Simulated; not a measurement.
# Ta: scans of the energy surface, part 2 of 2

The task, for Ta: disturb the structure and relax it again.

DFT PBEsol, scalar-relativistic, plane waves, PAW. The steps go on from the part before.

### Step 9. Relaxing from there

The input, input.yaml:

```yaml
crystal:
  lattice:
    - [-1.5799281835, 1.5443202745, 1.0802290101]
    - [1.8205735492, -1.9659476248, 1.7425017261]
    - [1.633957286, 2.0199767273, -1.5018563604]
  atoms:
    - { symbol: Ta, position: [0.0, 0.0, 0.0] }
basis:
  ecutwfc: 420
kpoints:
  mp_grid: { grid: [14, 14, 14] }
hamiltonian:
  xc: pbesol
scf:
  occupations: { method: gaussian, width: 0.15 }
output:
  forces: true
  stress: true
  eigenvalues: true
relax:
  adjacent_minimum: "off"
  f_tol: 0.01
  max_steps: 80
  cell: { stress_tol: 0.1 }
```

Launch:

```bash
$ dft run input.yaml --threads 2 --pin off --max-ram 5120MiB --backend cpu --events-out ev --progress --plain --runs-dir out
```

What it wrote:

```text
Warning: RAYON_NUM_THREADS=2 ignored (pool sized by the plan → 2); use --threads N
Engine: dft, aarch64-unknown-linux-gnu
Pseudopotentials: kind: paw
Pseudopotential: Ta, paw, valence charge 13, recommended cutoff 420 eV (normal), Ta.paw
Functional definition: PBEsol
  exchange = pbesol_x
  correlation = pbesol_c
Crystal: 1 atoms, lattice volume = 16.958 Å³
Basis set: ecut = 420 eV, 327 PW (Γ), exchange–correlation on 36×48×48 points (8 copies of the dense FFT grid, shifted against one another)
Bands: 11, of which v1, the nominal top of the filled ones, is band 7 counted from 1 (6 counted from 0)
Symmetry: 2 space group operations
Space group: P-1 (ITA 2), of the structure as read, at distance tolerance 2.6e-5 Å
k-points: 1376 of 2744
Non-local potential: Ta, projectors of the file, l = 0: 3, l = 1: 2, l = 2: 2, l = 3: 1
PAW form: soft (Blöchl's): semilocal exchange-correlation on the pseudo side does not see the compensation charge
PAW frozen core: Ta, regenerated for the run's functional, and the local potential with it (the file was generated under x = pbe(κ = 0.804, μ = 0.2195149727645171), c = pbe(β = 0.06672455060314922))
PAW one-centre angular grid: Ta, 590 points (default); XC on 64 Gauss nodes
Initial density: superposition of atomic densities (neutral atoms: chi_scale 0, normalization atom), corrected by the library's trained network
Initial wavefunctions: pseudopotential atomic-orbital guess
Functional: x = pbesol(κ = 0.804, μ = 0.12345679012345678), c = pbesol(β = 0.046)
SCF iter   1: F=—  HF=-9805.916906 eV  |F-HF|=—  |Δ(HF+E_count)|=         —  Δρ=1.09e-2  dr2=1.83e-2  ethr=1.77e-3  ⟨swp⟩=5.1  Hψ=85038  notcnv=0
preconditioner: auto → none  [metal: Δε(μ)=0.007 eV  Ē_g=8.840 eV  σ=0.150 eV  W_gap=0.03  n_scr=4 (ndim 8)  ℏωp=20.2 eV  f_vac=0.000  D(μ)=0.88/eV (n_scr^D=8)  sad-step TF]
SCF iter   2: F=—  HF=-9805.911903 eV  |F-HF|=—  |Δ(HF+E_count)|=   5.00e-3  Δρ=6.12e-3  dr2=5.91e-3  ethr=1.41e-4  ⟨swp⟩=1.0  Hψ=26144  notcnv=0
SCF iter   3: F=—  HF=-9805.909742 eV  |F-HF|=—  |Δ(HF+E_count)|=   2.16e-3  Δρ=3.39e-4  dr2=8.07e-6  ethr=4.54e-5  ⟨swp⟩=2.5  Hψ=20605  notcnv=0
SCF iter   4: F=—  HF=-9805.909744 eV  |F-HF|=—  |Δ(HF+E_count)|=   1.75e-6  Δρ=4.95e-5  dr2=2.83e-7  ethr=6.21e-8  ⟨swp⟩=2.2  Hψ=23789  notcnv=0
iter 5 did not close the SCF: its close was put off for the readings that it lacked (scf_convergence_deferred on its scf_iter line)
SCF iter   5: F=-9805.909744 eV  HF=-9805.909744 eV  |F-HF|=7.06e-10  |Δ(HF+E_count)|=   5.59e-8  Δρ=1.07e-5  dr2=6.38e-9  ethr=2.17e-9  ⟨swp⟩=2.5  Hψ=21460  notcnv=0
SCF iter   6: F=-9805.909744 eV  HF=-9805.909744 eV  |F-HF|=4.00e-11  |Δ(HF+E_count)|=  2.55e-11  Δρ=2.30e-6  dr2=2.89e-10  ethr=4.91e-11  ⟨swp⟩=1.9  Hψ=50660  notcnv=0
SCF 1 converged in 6 iterations: F = -9805.909744 eV  dr2 = 2.89e-10
relax step   1: F+E_penalty+E_count = -9805.90974408 eV  Δ(F+E_penalty+E_count) = +0.000e0 eV  max|allowed force component| = 0.000e0 eV/Å  Δτ_max = 0.0000 Å  P = +20.010 GPa  Ω = 16.958 Å³  (6 SCF iters, dr2 threshold 1.00e-7 eV, accepted)
Crystal: 1 atoms, lattice volume = 17.808 Å³
Basis set: ecut = 420 eV, 341 PW (Γ), exchange–correlation on 36×48×48 points (8 copies of the dense FFT grid, shifted against one another)
Initial density: handed on by an earlier stage of this run
Initial wavefunctions: those handed on with the density
iter 1 solved again at ethr=2.37e-5 eV; its pass at ethr=3.10e-3 eV (dr2=3.08e-3 eV) is discarded
SCF iter   1: F=—  HF=-9806.128256 eV  |F-HF|=—  |Δ(HF+E_count)|=         —  Δρ=5.00e-3  dr2=3.04e-3  ethr=2.37e-5  ⟨swp⟩=1.8  Hψ=114915  notcnv=0
preconditioner: auto → none  [metal: Δε(μ)=0.001 eV  Ē_g=8.420 eV  σ=0.150 eV  W_gap=0.00  n_scr=4 (ndim 8)  ℏωp=19.7 eV  f_vac=0.000  D(μ)=1.02/eV (n_scr^D=12)]
SCF iter   2: F=—  HF=-9806.127742 eV  |F-HF|=—  |Δ(HF+E_count)|=   5.13e-4  Δρ=2.11e-3  dr2=2.54e-4  ethr=2.34e-5  ⟨swp⟩=2.1  Hψ=18621  notcnv=0
SCF iter   3: F=—  HF=-9806.127827 eV  |F-HF|=—  |Δ(HF+E_count)|=   8.52e-5  Δρ=5.55e-4  dr2=1.50e-5  ethr=1.95e-6  ⟨swp⟩=1.0  Hψ=15138  notcnv=0
SCF iter   4: F=—  HF=-9806.127839 eV  |F-HF|=—  |Δ(HF+E_count)|=   1.19e-5  Δρ=2.89e-5  dr2=6.20e-8  ethr=7.69e-10  ⟨swp⟩=4.9  Hψ=81473  notcnv=0
SCF iter   5: F=-9806.127839 eV  HF=-9806.127839 eV  |F-HF|=2.42e-10  |Δ(HF+E_count)|=   2.04e-8  Δρ=5.75e-6  dr2=2.15e-9  ethr=4.77e-10  ⟨swp⟩=2.2  Hψ=51779  notcnv=0
SCF 2 converged in 5 iterations: F = -9806.127839 eV  dr2 = 2.15e-9
relax step   2: F+E_penalty+E_count = -9806.12783922 eV  Δ(F+E_penalty+E_count) = -2.181e-1 eV  max|allowed force component| = 0.000e0 eV/Å  Δτ_max = 0.0000 Å  P = +6.042 GPa  Ω = 17.808 Å³  energy of the carried Pulay correction = -3.163e-4 eV  (5 SCF iters, dr2 threshold 1.00e-7 eV, accepted)
Crystal: 1 atoms, lattice volume = 17.772 Å³
Basis set: ecut = 420 eV, 343 PW (Γ), exchange–correlation on 36×48×48 points (8 copies of the dense FFT grid, shifted against one another)
iter 1 solved again at ethr=4.72e-5 eV; its pass at ethr=3.10e-3 eV (dr2=6.14e-3 eV) is discarded
SCF iter   1: F=—  HF=-9806.291606 eV  |F-HF|=—  |Δ(HF+E_count)|=         —  Δρ=7.30e-3  dr2=6.23e-3  ethr=4.72e-5  ⟨swp⟩=1.0  Hψ=109502  notcnv=0
preconditioner: auto → none  [metal: Δε(μ)=0.002 eV  Ē_g=8.423 eV  σ=0.150 eV  W_gap=0.01  n_scr=4 (ndim 8)  ℏωp=19.7 eV  f_vac=0.000  D(μ)=1.04/eV (n_scr^D=12)]
SCF iter   2: F=—  HF=-9806.289878 eV  |F-HF|=—  |Δ(HF+E_count)|=   1.73e-3  Δρ=2.92e-3  dr2=5.40e-4  ethr=4.72e-5  ⟨swp⟩=1.3  Hψ=16391  notcnv=0
SCF iter   3: F=—  HF=-9806.289844 eV  |F-HF|=—  |Δ(HF+E_count)|=   3.41e-5  Δρ=7.64e-4  dr2=3.10e-5  ethr=4.16e-6  ⟨swp⟩=1.0  Hψ=15136  notcnv=0
SCF iter   4: F=—  HF=-9806.289848 eV  |F-HF|=—  |Δ(HF+E_count)|=   3.94e-6  Δρ=5.07e-5  dr2=2.44e-7  ethr=2.38e-7  ⟨swp⟩=1.1  Hψ=15331  notcnv=0
SCF iter   5: F=-9806.289848 eV  HF=-9806.289848 eV  |F-HF|=6.28e-10  |Δ(HF+E_count)|=   3.14e-8  Δρ=1.09e-5  dr2=6.77e-9  ethr=7.69e-10  ⟨swp⟩=5.9  Hψ=73051  notcnv=0
SCF 3 converged in 5 iterations: F = -9806.289848 eV  dr2 = 6.77e-9
relax step   3: F+E_penalty+E_count = -9806.28984771 eV  Δ(F+E_penalty+E_count) = -1.620e-1 eV  max|allowed force component| = 0.000e0 eV/Å  Δτ_max = 0.0000 Å  P = +3.470 GPa  Ω = 17.772 Å³  energy of the carried Pulay correction = -2.936e-4 eV  (5 SCF iters, dr2 threshold 1.00e-7 eV, accepted)
[... from here on, the SCF cycles and remarks between the steps are left out ...]
relax step   4: F+E_penalty+E_count = -9806.39440785 eV  Δ(F+E_penalty+E_count) = -1.046e-1 eV  max|allowed force component| = 0.000e0 eV/Å  Δτ_max = 0.0000 Å  P = +1.556 GPa  Ω = 17.725 Å³  energy of the carried Pulay correction = -2.675e-4 eV  (5 SCF iters, dr2 threshold 1.00e-7 eV, accepted)
relax step   5: F+E_penalty+E_count = -9806.45713668 eV  Δ(F+E_penalty+E_count) = -6.273e-2 eV  max|allowed force component| = 0.000e0 eV/Å  Δτ_max = 0.0000 Å  P = +0.759 GPa  Ω = 17.668 Å³  energy of the carried Pulay correction = -2.402e-4 eV  (5 SCF iters, dr2 threshold 1.00e-7 eV, accepted)
relax step   6: F+E_penalty+E_count = -9806.49587076 eV  Δ(F+E_penalty+E_count) = -3.873e-2 eV  max|allowed force component| = 0.000e0 eV/Å  Δτ_max = 0.0000 Å  P = +2.582 GPa  Ω = 17.461 Å³  energy of the carried Pulay correction = -1.558e-4 eV  (5 SCF iters, dr2 threshold 1.00e-7 eV, accepted)
relax step   7: F+E_penalty+E_count = -9806.50074436 eV  Δ(F+E_penalty+E_count) = -4.874e-3 eV  max|allowed force component| = 0.000e0 eV/Å  Δτ_max = 0.0000 Å  P = -2.149 GPa  Ω = 17.814 Å³  energy of the carried Pulay correction = -2.813e-4 eV  (5 SCF iters, dr2 threshold 1.00e-7 eV, accepted)
relax step   8: F+E_penalty+E_count = -9806.50294706 eV  Δ(F+E_penalty+E_count) = -2.203e-3 eV  max|allowed force component| = 0.000e0 eV/Å  Δτ_max = 0.0000 Å  P = +0.990 GPa  Ω = 17.576 Å³  energy of the carried Pulay correction = -1.969e-4 eV  (5 SCF iters, dr2 threshold 1.00e-7 eV, accepted)
relax step   9: F+E_penalty+E_count = -9806.50418516 eV  Δ(F+E_penalty+E_count) = -1.238e-3 eV  max|allowed force component| = 0.000e0 eV/Å  Δτ_max = 0.0000 Å  P = +0.206 GPa  Ω = 17.631 Å³  energy of the carried Pulay correction = -2.159e-4 eV  (4 SCF iters, dr2 threshold 1.00e-7 eV, accepted)
relax step  10: F+E_penalty+E_count = -9806.50421166 eV  Δ(F+E_penalty+E_count) = -2.650e-5 eV  max|allowed force component| = 0.000e0 eV/Å  Δτ_max = 0.0000 Å  P = +0.021 GPa  Ω = 17.647 Å³  energy of the carried Pulay correction = -2.217e-4 eV  (3 SCF iters, dr2 threshold 1.00e-7 eV, accepted)
relax step  11: F+E_penalty+E_count = -9806.51060189 eV  Δ(F+E_penalty+E_count) = -6.390e-3 eV  max|allowed force component| = 0.000e0 eV/Å  Δτ_max = 0.0000 Å  P = +0.407 GPa  Ω = 17.647 Å³  stress off target by 1.18e0 GPa  SCF on the basis re-selected at this cell (its energy is not comparable with the rows above)  (5 SCF iters)
relax step  12: F+E_penalty+E_count = -9806.51094642 eV  Δ(F+E_penalty+E_count) = -3.445e-4 eV  max|allowed force component| = 0.000e0 eV/Å  Δτ_max = 0.0000 Å  P = +0.035 GPa  Ω = 17.677 Å³  energy of the carried Pulay correction = -1.041e-5 eV  (4 SCF iters, dr2 threshold 1.00e-7 eV, accepted)
relax step  13: F+E_penalty+E_count = -9806.51094875 eV  Δ(F+E_penalty+E_count) = -2.325e-6 eV  max|allowed force component| = 0.000e0 eV/Å  Δτ_max = 0.0000 Å  P = +0.001 GPa  Ω = 17.680 Å³  energy of the carried Pulay correction = -1.137e-5 eV  (3 SCF iters, dr2 threshold 3.17e-8 eV, accepted)
iter 1 solved again at ethr=4.77e-8 eV; its pass at ethr=3.10e-3 eV (dr2=6.20e-6 eV) is discarded
SCF iter   1: F=—  HF=-9806.510962 eV  |F-HF|=—  |Δ(HF+E_count)|=         —  Δρ=1.37e-4  dr2=7.18e-8  ethr=4.77e-8  ⟨swp⟩=3.1  Hψ=126990  notcnv=0
SCF iter   2: F=—  HF=-9806.510963 eV  |F-HF|=—  |Δ(HF+E_count)|=   1.35e-6  Δρ=6.84e-5  dr2=1.79e-8  ethr=5.53e-10  ⟨swp⟩=1.2  Hψ=15699  notcnv=0
SCF iter   3: F=-9806.510963 eV  HF=-9806.510963 eV  |F-HF|=7.28e-12  |Δ(HF+E_count)|=   6.93e-8  Δρ=2.07e-7  dr2=2.66e-12  ethr=1.00e-12  ⟨swp⟩=5.0  Hψ=71487  notcnv=0
SCF 14 converged in 3 iterations: F = -9806.510963 eV  dr2 = 2.66e-12
relax step  14: F+E_penalty+E_count = -9806.51096299 eV  Δ(F+E_penalty+E_count) = -1.424e-5 eV  max|allowed force component| = 0.000e0 eV/Å  Δτ_max = 0.0000 Å  P = +0.001 GPa  Ω = 17.680 Å³  stress off target by 9.26e-3 GPa  SCF on the basis re-selected at this cell (its energy is not comparable with the rows above)  (3 SCF iters)
basis re-selected at this cell: Δ(F+E_penalty+E_count) = -1.424e-5 eV, ΔP = +0.000 GPa vs the last step (what re-selecting the basis moved, of the pressure what is left beyond the Pulay correction that the steps carried, after the strain that the cell walked since its last selection, with what the two solves' SCF thresholds leave and, on support functions, any second-order correction that the steps lacked; it is no measure of the basis error at this ecutwfc). This SCF's stress stands 9.26e-3 GPa from its target on what of the cell is left free (relax.cell.stress_tol is 1.00e-1 GPa) and its largest allowed force component is 0.00e0 eV/Å (relax.f_tol is 1.00e-2 eV/Å): within both
SCF converged after 3 iterations
Free energy (F): -9806.510963 eV
Harris-Foulkes:  -9806.510963 eV  (|F-HF|=7.28e-12)
Internal energy: -9806.499414 eV  (E = F + TS)
E sigma→0 (E₀):  -9806.505189 eV
Entropy (-TS):   -0.011549 eV (-11.549 meV/atom)
Fermi energy:    18.855089 eV
--- Per-component energies (eV) ---
  E_band       = -99.989874
  E_kinetic    = 366.699488
  E_local      = -539.373741  (includes V_loc(G=0)·N_el)
  E_nonlocal   = 17.749475
  E_hartree    = 187.155003
  E_xc         = -217.155060
  E_vxc        = -204.035544  (∫ρ·V_xc dr)
  E_paw        = -8272.671236  (= ΣΔE_a)
  E_vpaw       = -115.339685  (= ΣTr[D̂ρ^β])
  E_aug_tail   = 0.000138  (compensation charges beyond the density's cutoff)
  E_ewald      = -1349.117130
  E_core_change = 0.213646  (= ΣΔE_core)
  E_smearing   = -0.011549  (= −TS)
  E_closure    = 0.000000  (closes the sum)
  Σ components = -9806.510963   (vs F -9806.510963, Δ=0.00e0)
--- Forces (eV/Å), atoms counted from 1 ---
  atom   1  Ta     0.00000000     0.00000000     0.00000000
  max |Σ_I F_I| component: 0.00e0 eV/Å
--- Stress (GPa, compression-positive) ---
       -0.000922      -0.001695      -0.003227
       -0.001695      -0.000152       0.004750
       -0.003227       0.004750       0.005181
  P = ⅓ Tr σ = 0.0014 GPa (0.014 kbar)
--- Band table (eV; the first three rows and the last of 1376) ---
  k-point 0: bands = ["-48.1336", "-14.0499", "-14.0499", "-14.0497", "10.8874", "19.5830", "19.5840", "19.5841", "22.9203", "22.9211", "33.5771"]
  k-point 1: bands = ["-48.1274", "-14.1176", "-14.0706", "-14.0502", "11.1195", "19.4325", "19.5380", "19.8136", "22.6782", "22.9216", "33.7866"]
  k-point 2: bands = ["-48.1100", "-14.3040", "-14.1285", "-14.0513", "11.7741", "19.0373", "19.3263", "20.4903", "22.2907", "22.9436", "34.2410"]
  k-point 1375: bands = ["-47.9135", "-14.9233", "-14.9232", "-14.9230", "14.9413", "14.9414", "25.8601", "25.8604", "25.8615", "27.6445", "27.6446"]
--- Relaxed structure (12 steps of the walk, 12 accepted, 2 SCFs on fresh bases) ---
  F+E_penalty+E_count = -9806.51096299 eV   max|allowed force component| = 0.000e0 eV/Å   (the final SCF, on the basis selected at the relaxed cell)
  cell:  # Å, volume = 17.6798 Å³
    - [-1.6410970551175863, 1.641074241594711, 1.6409930274212707]
    - [1.6411547148847903, -1.6411591972922221, 1.6411439409739144]
    - [1.6411282478565135, 1.6411903221604718, -1.6410827989052175]
  atoms:
    - { symbol: Ta, position: [0.0, 0.0, 0.0] }
```

Wall time 2.3 min (2 threads of Arm Neoverse V1, shared host); peak memory 0.59 GiB.

Step by step:

| step | E - E(step 1) (eV/cell) | largest force component (eV/Å) | pressure (GPa) | volume (Å³) |
| --- | --- | --- | --- | --- |
| 1 | 0.0000 | 0.0000 | 20.01 | 16.96 |
| 2 | -0.2181 | 0.0000 | 6.04 | 17.81 |
| 3 | -0.3801 | 0.0000 | 3.47 | 17.77 |
| 4 | -0.4847 | 0.0000 | 1.56 | 17.73 |
| 5 | -0.5474 | 0.0000 | 0.76 | 17.67 |
| 6 | -0.5861 | 0.0000 | 2.58 | 17.46 |
| 7 | -0.5910 | 0.0000 | -2.15 | 17.81 |
| 8 | -0.5932 | 0.0000 | 0.99 | 17.58 |
| 9 | -0.5944 | 0.0000 | 0.21 | 17.63 |
| 10 | -0.5945 | 0.0000 | 0.02 | 17.65 |
| 11 | -0.6009 | 0.0000 | 0.41 | 17.65 |
| 12 | -0.6012 | 0.0000 | 0.03 | 17.68 |
| 13 | -0.6012 | 0.0000 | 0.00 | 17.68 |
| 14 | -0.6012 | 0.0000 | 0.00 | 17.68 |

Step 1 is the start. Steps 11, 14 each repeat the geometry before them on a plane-wave basis chosen anew, so the energy can jump there without any move.

|  | before | after | change |
| --- | --- | --- | --- |
| a (Å) | 2.459 | 2.842 | +15.6 % |
| b (Å) | 3.196 | 2.843 | -11.1 % |
| c (Å) | 3.001 | 2.843 | -5.3 % |
| α (°) | 112.13 | 109.47 | -2.4 % |
| β (°) | 98.45 | 109.47 | +11.2 % |
| γ (°) | 120.84 | 109.47 | -9.4 % |
| volume (Å³/atom) | 16.96 | 17.68 | +4.3 % |
| shortest distance (Å) | 2.459 | 2.842 | +15.6 % |
| space group (0.01 Å) | P-1 | Im-3m | changed |

### Step 10. Variant: mp_grid.grid [5, 5, 5], xc revpbe

The input, input.yaml:

```yaml
crystal:
  lattice:
    - [-1.6410970551, 1.6410742416, 1.6409930274]
    - [1.6411547149, -1.6411591973, 1.641143941]
    - [1.6411282479, 1.6411903222, -1.6410827989]
  atoms:
    - { symbol: Ta, position: [0.0, 0.0, 0.0] }
basis:
  ecutwfc: 420
kpoints:
  mp_grid: { grid: [5, 5, 5] }
hamiltonian:
  xc: revpbe
scf:
  occupations: { method: gaussian, width: 0.15 }
output:
  forces: true
  eigenvalues: true
  stress: true
```

Launch:

```bash
$ dft run input.yaml --threads 2 --pin off --max-ram 5120MiB --backend cpu --events-out ev --progress --plain --runs-dir out
```

What it wrote, cut to the lines that bear on the results:

```text
Warning: 10 symmetry operations that the atoms keep within the bar at which the run's group was sought (crystal.symmetry.tolerance 1.0e-5, or twice it) were not taken beside the 2 unitary ones that the detection took (of a slab, those that keep its plane). If the more symmetric cell is [...]
Warning: RAYON_NUM_THREADS=2 ignored (pool sized by the plan → 2); use --threads N
[...]
[... 2 set-up lines as earlier in the session ...]
Functional definition: revPBE
[...]
Crystal: 1 atoms, lattice volume = 17.680 Å³
Basis set: ecut = 420 eV, 369 PW (Γ), exchange–correlation on 40×40×40 points (8 copies of the dense FFT grid, shifted against one another)
Bands: 11, of which v1, the nominal top of the filled ones, is band 7 counted from 1 (6 counted from 0)
[... 2 set-up lines as earlier in the session ...]
k-points: 63 of 125
[...]
SCF iter   1: F=—  HF=-9941.091732 eV  |F-HF|=—  |Δ(HF+E_count)|=         —  Δρ=2.66e-3  dr2=3.45e-4  ethr=1.77e-3  ⟨swp⟩=5.2  Hψ=3798  notcnv=0
[...]
SCF iter   6: F=-9941.091896 eV  HF=-9941.091896 eV  |F-HF|=1.38e-9  |Δ(HF+E_count)|=   4.01e-8  Δρ=5.83e-6  dr2=2.20e-9  ethr=6.73e-10  ⟨swp⟩=2.3  Hψ=2556  notcnv=0
[...]
SCF converged after 6 iterations
Free energy (F): -9941.091896 eV
[...]
E sigma→0 (E₀):  -9941.078075 eV
Entropy (-TS):   -0.027644 eV (-27.644 meV/atom)
Fermi energy:    19.263398 eV
[...]
--- Forces (eV/Å), atoms counted from 1 ---
  atom   1  Ta     0.00000000     0.00000000     0.00000000
[...]
--- Stress (GPa, compression-positive) ---
       11.916021       0.000113       0.000217
        0.000113      11.915257      -0.000319
        0.000217      -0.000319      11.910074
  P = ⅓ Tr σ = 11.9138 GPa (119.138 kbar)
--- Band table (eV; the first three rows and the last of 63) ---
  k-point 0: bands = ["-47.9506", "-13.8711", "-13.8711", "-13.8710", "11.1316", "19.8452", "19.8463", "19.8464", "23.1909", "23.1917", "33.7842"]
[...]
```

It took 0.68 s on 2 threads of Arm Neoverse V1, shared host; peak memory 0.25 GiB.

```csv
run,ending,energy change,pressure (GPa),gap (eV),force (eV/Å),cycles,time
step 9,converged,-,0.0,0.00,0.00,-,2.3 min
variant,converged,not comparable,11.9,0.00,0.00,6,0.68 s
```

After a change of functional the difference of the totals has no physical meaning; the pressure goes from 0.0 to 11.9 GPa. The k-point mesh changed too.

### Step 11. Outcome

What follows sums up all 2 parts. Changes of volume or cell count from the first structure of part 1.

```
                                                                                         quantity                                              value
                                  cost of the disturbance (symmetry broken, then relaxed, step 3)                                      35.5 meV/atom
                end of the relaxation, from the reference (symmetry broken, then relaxed, step 3)                                     +35.5 meV/atom
                                        final space group (symmetry broken, then relaxed, step 3)           C2/m (tolerance 0.05 Å; reference Im-3m)
                                cost of the disturbance (test of stability by relaxation, step 7)                                     601.2 meV/atom
              end of the relaxation, from the reference (test of stability by relaxation, step 7)                                      -0.0 meV/atom
                                      final space group (test of stability by relaxation, step 7)          Im-3m (tolerance 0.05 Å; reference Im-3m)
                                          volume change (test of stability by relaxation, step 7)                                            +0.16 %
step 6, run with ecutwfc 29.4 Ry, occupations.method cold, occupations.width 0.2 (against step 5)                                      +0.8 meV/atom
                             step 10, run with mp_grid.grid [5, 5, 5], xc revpbe (against step 9)  converged; the pressure goes from 0.0 to 11.9 GPa
```

What this shows: Symmetry broken, then relaxed, step 3: it ends 35.5 meV/atom above the reference, since the strained cell was held fixed. Test of stability by relaxation, step 7: the relaxation returns to the undisturbed structure, within 1.5 meV/atom: a sign of a true local minimum against this disturbance. The runs treat Ta without spin-orbit coupling.
